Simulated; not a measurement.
# SBr+ (quintet): one geometry, many settings

What do other methods and options give for SBr+ (quintet) at this geometry, and how long do they take?

Program: an electronic-structure code, Gaussian basis. Level of theory: the settings change from run to run. These are calculated values, not measurements.

12 further runs of the same task are left out: 3 that didn't finish, 9 set aside as unsound or not needed. Runs told in other sessions of the task aren't counted.

### 1 What is computed

The geometry is a PBE0/def2-TZVP stationary point (not a proven minimum) of the parent state, kept for this charge and spin. No spin-orbit coupling is included. The filled d shell of Br may be among the frozen orbitals whatever the setting's name suggests.

2 atoms, charge 1, spin multiplicity 5.

Atoms are counted from 1 here; the program's logs count them from 0.

Bond lengths: S1–Br2 2.025 Å.

### 2 HF (UHF)/STO-3G

in.yaml

```yaml
crystal:
  periodic: [false, false, false]
  atoms:
    - {symbol: S, position_ang: [0.000000, 0.000000, 0.000000]}
    - {symbol: Br, position_ang: [0.000000, 0.000000, 2.025300]}
basis:
  gaussian: {orbitals: STO-3G}
total_charge: 1
magnetization: {spin_polarized: true, initial_magnetization: 4}
hamiltonian: {xc: hf}
scf: {lower_state_search: off}
output: {forces: true, orbitals: {seedname: orbitals}}
```

The run is started by

```console
dft run in.yaml --threads 1 --pin off --events-out ev --progress --plain --max-ram 2393MiB
```

The program printed:

```text
Functional definition: HF
  name "HF"
  cite "Fock, Z. Phys. 61, 126 (1930) doi:10.1007/BF01340294"
  parent pbe
  exchange = exact_x
  correlation = 0
these checks for a lower state are left out or cut short: stability, starts, cluster_reference, orbital_swaps, neighbouring_geometries, increment
269 factors; integrals over basis functions are off by at most 1.2e-5 eV
mean field evaluation 1: about -79930.1810 eV, gradient 3.5e0 eV
mean field evaluation 2: about -79930.2166 eV, gradient 3.5e0 eV
mean field evaluation 4: about -79930.4980 eV, gradient 4.9e-1 eV
mean field evaluation 8: about -79930.5066 eV, gradient 4.8e-7 eV
mean field -79930.50656599 eV, -2937.3919374570 hartree, gradient 6.0e-7 eV, S^2 6.000000; 0 other end points of the search recorded, 0 dependent functions left out
the calculation of the forces begins
reference -79930.50656599 eV, -2937.3919374570 hartree; 27, 23 occupied and 0, 4 virtual orbitals, 269 factors
Total energy: -79930.50656599 eV, -2937.3919374570 hartree
Atom 0 at     0.000000     0.000000     0.000000 Å, force    -0.000000     0.000000   -20.416569 eV/Å
Atom 1 at     0.000000     0.000000     2.025300 Å, force     0.000000    -0.000000    20.416569 eV/Å
Dipole moment:     0.000000    -0.000000    -0.484992 e Å
Checks for a lower state left out: stability, starts, cluster_reference, orbital_swaps, neighbouring_geometries, increment
```

Wall time 0.18 s (1 thread of Arm Neoverse V1, shared host).

From the report: ⟨S²⟩ of the determinant 6.000 (pure quintet: 6.00).

### 3 CCSD on ROHF/cc-pVDZ

in.yaml

```yaml
crystal:
  periodic: [false, false, false]
  atoms:
    - {symbol: S, position_ang: [0.000000, 0.000000, 0.000000]}
    - {symbol: Br, position_ang: [0.000000, 0.000000, 2.025300]}
basis:
  gaussian: {orbitals: cc-pVDZ}
total_charge: 1
magnetization: {spin_polarized: false, initial_magnetization: 4}
hamiltonian: {pseudopotentials: {relativity: none}}
correlation: {method: ccsd, electrons: outside_noble_gas, diis_vectors: 4}
```

Launched as before.

The program printed:

```text
Functional definition: HF
  name "HF"
  cite "Fock, Z. Phys. 61, 126 (1930) doi:10.1007/BF01340294"
  parent pbe
  exchange = exact_x
  correlation = 0
509 factors; integrals over basis functions are off by at most 1.4e-3 eV
mean field evaluation 1: about -80800.1657 eV, gradient 6.9e0 eV
mean field evaluation 2: about -80800.2911 eV, gradient 7.0e0 eV
mean field evaluation 4: about -80800.8092 eV, gradient 1.1e0 eV
mean field evaluation 8: about -80800.8472 eV, gradient 1.8e-1 eV
mean field evaluation 16: about -80800.5750 eV, gradient 4.3e0 eV
mean field evaluation 32: about -80800.8476 eV, gradient 1.7e-6 eV
mean field evaluation 64: about -80800.8476 eV, gradient 1.5e-6 eV
mean field evaluation 96: about -80795.5377 eV, gradient 2.1e-2 eV
mean field evaluation 128: about -80799.4578 eV, gradient 1.1e-2 eV
mean field evaluation 160: about -80800.8424 eV, gradient 6.2e-1 eV
mean field -80800.84759745 eV, -2969.3763804247 hartree, gradient 1.0e-6 eV, S^2 6.000000; 7 other end points of the search recorded, 0 dependent functions left out
mean field evaluation 192: about -80801.0230 eV, gradient 3.3e-1 eV
determinant -80800.84759745 eV, -2969.3763804247 hartree, with singles and doubles -80806.74884724 eV, -2969.5932473546 hartree
determinant -80799.45781732 eV, -2969.3253069470 hartree, with singles and doubles -80805.68842376 eV, -2969.5542775102 hartree
19 core orbitals not correlated: weight in the atoms' cores, before any rotation towards them, 1.000 or more for the frozen orbitals, at most 0.000 for the correlated occupied ones
reference -80800.84759745 eV, -2969.3763804247 hartree; 8, 4 occupied and 18, 22 virtual orbitals, 509 factors
second order -5.00112602 eV of doubles, -0.12502407 eV of singles
cycle   1  -5.90120996 eV  change    4.0e-5 eV  update   4.2e-4
cycle   2  -5.90126297 eV  change   -5.3e-5 eV  update   2.4e-4
cycle   3  -5.90119740 eV  change    6.6e-5 eV  update   7.3e-5
cycle   4  -5.90122499 eV  change   -2.8e-5 eV  update   3.8e-5
cycle   5  -5.90127002 eV  change   -4.5e-5 eV  update   1.1e-5
cycle   6  -5.90127351 eV  change   -3.5e-6 eV  update   1.5e-6
Total energy: -80806.74887096 eV, -2969.5932482263 hartree
```

It took 3 s on 1 thread of Arm Neoverse V1, shared host.

From the report: correlation -5.9013 eV; T1 0.022; largest double amplitude 0.05.

### 4 BCCD on UHF/cc-pVDZ

in.yaml

```yaml
crystal:
  periodic: [false, false, false]
  atoms:
    - {symbol: S, position_ang: [0.000000, 0.000000, 0.000000]}
    - {symbol: Br, position_ang: [0.000000, 0.000000, 2.025300]}
basis:
  gaussian: {orbitals: cc-pVDZ}
total_charge: 1
magnetization: {spin_polarized: true, initial_magnetization: 4}
correlation: {method: bccd, electrons: outside_noble_gas}
output: {forces: true}
```

Same command.

The program printed:

```text
Functional definition: HF
  name "HF"
  cite "Fock, Z. Phys. 61, 126 (1930) doi:10.1007/BF01340294"
  parent pbe
  exchange = exact_x
  correlation = 0
509 factors; integrals over basis functions are off by at most 1.4e-3 eV
mean field evaluation 1: about -80800.1696 eV, gradient 7.6e0 eV
mean field evaluation 2: about -80800.3017 eV, gradient 7.6e0 eV
mean field evaluation 4: about -80800.9533 eV, gradient 1.4e0 eV
mean field evaluation 8: about -80801.0279 eV, gradient 8.0e-2 eV
mean field evaluation 16: about -80800.7034 eV, gradient 3.3e0 eV
mean field evaluation 32: about -80800.3092 eV, gradient 7.7e0 eV
mean field evaluation 64: about -80799.6481 eV, gradient 4.4e-1 eV
mean field evaluation 96: about -80801.0281 eV, gradient 6.8e-4 eV
mean field -80801.02810107 eV, -2969.3830138105 hartree, gradient 2.8e-6 eV, S^2 6.011486; 6 other end points of the search recorded, 0 dependent functions left out
determinant -80801.02810107 eV, -2969.3830138105 hartree, with singles and doubles -80806.75767783 eV, -2969.5935718726 hartree
determinant -80799.66802901 eV, -2969.3330320842 hartree, with singles and doubles -80805.69673361 eV, -2969.5545828917 hartree
19 core orbitals not correlated: weight in the atoms' cores, before any rotation towards them, 1.000 or more for the frozen orbitals, at most 0.000 for the correlated occupied ones
reference -80801.02810107 eV, -2969.3830138105 hartree; 8, 4 occupied and 18, 22 virtual orbitals, 509 factors
second order -4.90604979 eV of doubles, -0.00000000 eV of singles
cycle   1  -5.72379143 eV  change    5.8e-3 eV  update   6.3e-3
cycle   2  -5.72247096 eV  change    1.3e-3 eV  update   1.6e-3
cycle   3  -5.72207144 eV  change    4.0e-4 eV  update   9.3e-4
cycle   4  -5.72200585 eV  change    6.6e-5 eV  update   4.9e-4
cycle   5  -5.72216638 eV  change   -1.6e-4 eV  update   1.8e-4
cycle   6  -5.72212772 eV  change    3.9e-5 eV  update   6.1e-5
cycle   7  -5.72212329 eV  change    4.4e-6 eV  update   1.8e-5
cycle   8  -5.72212301 eV  change    2.8e-7 eV  update   6.0e-6
cycle   9  -5.72212274 eV  change    2.6e-7 eV  update   1.4e-6
cycle  10  -5.72212250 eV  change    2.4e-7 eV  update   3.6e-7
the calculation of the forces begins
Total energy: -80806.75022358 eV, -2969.5932979339 hartree
Atom 0 at     0.000000     0.000000     0.000000 Å, force     0.000000    -0.000000   -14.542956 eV/Å
Atom 1 at     0.000000     0.000000     2.025300 Å, force     0.000000     0.000000    14.542956 eV/Å
Dipole moment:     0.000000     0.000000    -0.265497 e Å
```

It took 3.6 s on 1 thread of Arm Neoverse V1, shared host.

From the report: ⟨S²⟩ of the determinant 6.011 (pure quintet: 6.00); correlation -5.7221 eV; largest double amplitude 0.05.

### 5 NEVPT2(4,5)/cc-pVDZ

in.yaml

```yaml
crystal:
  periodic: [false, false, false]
  atoms:
    - {symbol: S, position_ang: [0.000000, 0.000000, 0.000000]}
    - {symbol: Br, position_ang: [0.000000, 0.000000, 2.025300]}
basis:
  gaussian: {orbitals: cc-pVDZ}
total_charge: 1
magnetization: {spin_polarized: false, initial_magnetization: 4}
correlation: {method: sc_nevpt2, electrons: outside_noble_gas, active_space: {window: {electrons: 4, orbitals: 5}}}
```

The command is unchanged.

The program printed:

```text
Functional definition: HF
  name "HF"
  cite "Fock, Z. Phys. 61, 126 (1930) doi:10.1007/BF01340294"
  parent pbe
  exchange = exact_x
  correlation = 0
509 factors; integrals over basis functions are off by at most 1.4e-3 eV
mean field evaluation 1: about -80800.1657 eV, gradient 6.9e0 eV
mean field evaluation 2: about -80800.2911 eV, gradient 7.0e0 eV
mean field evaluation 4: about -80800.8092 eV, gradient 1.1e0 eV
mean field evaluation 8: about -80800.8472 eV, gradient 1.8e-1 eV
mean field evaluation 16: about -80800.1507 eV, gradient 7.8e0 eV
mean field evaluation 32: about -80800.8476 eV, gradient 4.2e-5 eV
mean field evaluation 64: about -80800.7075 eV, gradient 1.7e0 eV
mean field -80800.84759745 eV, -2969.3763804247 hartree, gradient 1.0e-6 eV, S^2 6.000000; 6 other end points of the search recorded, 0 dependent functions left out
reference -80800.84759745 eV, -2969.3763804247 hartree; 27, 23 occupied and 18, 22 virtual orbitals, 509 factors
state -80800.84759745 eV, -2969.3763804247 hartree
state -80800.84759745 eV, -2969.3763804247 hartree; corrected -80806.02036151 eV, -2969.5664759975 hartree
WARN: 1 active orbitals are nearly empty or full. The corrections depend on them more than the energy does, and are more stable in an active space without them
Total energy: -80806.02036151 eV, -2969.5664759975 hartree
```

It took 3.1 s on 1 thread of Arm Neoverse V1, shared host.

From the report: 2 determinants; active occupations 1.00, 1.00, 1.00, 1.00, 0.00. The report marks this result as in doubt.

### 6 CCSD on ROHF/aug-cc-pVDZ

in.yaml

```yaml
crystal:
  periodic: [false, false, false]
  atoms:
    - {symbol: S, position_ang: [0.000000, 0.000000, 0.000000]}
    - {symbol: Br, position_ang: [0.000000, 0.000000, 2.025300]}
basis:
  gaussian: {orbitals: aug-cc-pVDZ}
total_charge: 1
magnetization: {spin_polarized: false, initial_magnetization: 4}
correlation: {method: ccsd, electrons: outside_noble_gas}
```

Launched as before.

The program printed:

```text
Functional definition: HF
  name "HF"
  cite "Fock, Z. Phys. 61, 126 (1930) doi:10.1007/BF01340294"
  parent pbe
  exchange = exact_x
  correlation = 0
673 factors; integrals over basis functions are off by at most 9.7e-4 eV
mean field evaluation 1: about -80800.3398 eV, gradient 7.1e0 eV
mean field evaluation 2: about -80800.3859 eV, gradient 7.2e0 eV
mean field evaluation 4: about -80800.9681 eV, gradient 1.2e0 eV
mean field evaluation 8: about -80801.0117 eV, gradient 2.1e-1 eV
mean field evaluation 16: about -80800.9172 eV, gradient 1.2e0 eV
mean field evaluation 32: about -80801.0122 eV, gradient 6.2e-6 eV
mean field evaluation 64: about -80798.8757 eV, gradient 8.2e0 eV
mean field evaluation 96: about -80799.5710 eV, gradient 9.1e-1 eV
mean field evaluation 128: about -80795.1809 eV, gradient 4.7e-3 eV
mean field evaluation 160: about -80801.0122 eV, gradient 1.5e-2 eV
mean field -80801.01224854 eV, -2969.3824312405 hartree, gradient 2.9e-6 eV, S^2 6.000000; 7 other end points of the search recorded, 0 dependent functions left out
mean field evaluation 192: about -80801.2047 eV, gradient 6.1e-4 eV
determinant -80801.01224854 eV, -2969.3824312405 hartree, with singles and doubles -80807.17545699 eV, -2969.6089249734 hartree
determinant -80799.60323775 eV, -2969.3306510491 hartree, with singles and doubles -80806.10507940 eV, -2969.5695893227 hartree
19 core orbitals not correlated: weight in the atoms' cores, before any rotation towards them, 1.000 or more for the frozen orbitals, at most 0.000 for the correlated occupied ones
reference -80801.01224854 eV, -2969.3824312405 hartree; 8, 4 occupied and 36, 40 virtual orbitals, 673 factors
second order -5.24013291 eV of doubles, -0.13088177 eV of singles
cycle   1  -6.16632161 eV  change   -1.6e-1 eV  update   1.4e-2
cycle   2  -6.17444189 eV  change   -8.1e-3 eV  update   4.0e-3
cycle   3  -6.17549854 eV  change   -1.1e-3 eV  update   1.3e-3
cycle   4  -6.17587659 eV  change   -3.8e-4 eV  update   4.8e-4
cycle   5  -6.17609017 eV  change   -2.1e-4 eV  update   2.2e-4
cycle   6  -6.17620397 eV  change   -1.1e-4 eV  update   8.9e-5
cycle   7  -6.17623931 eV  change   -3.5e-5 eV  update   3.4e-5
cycle   8  -6.17624031 eV  change   -1.0e-6 eV  update   9.1e-6
Total energy: -80807.18848884 eV, -2969.6094038854 hartree
```

It took 6 s on 1 thread of Arm Neoverse V1, shared host.

From the report: correlation -6.1762 eV; T1 0.024; largest double amplitude 0.04.

(Part 1 of 2 ends here.)
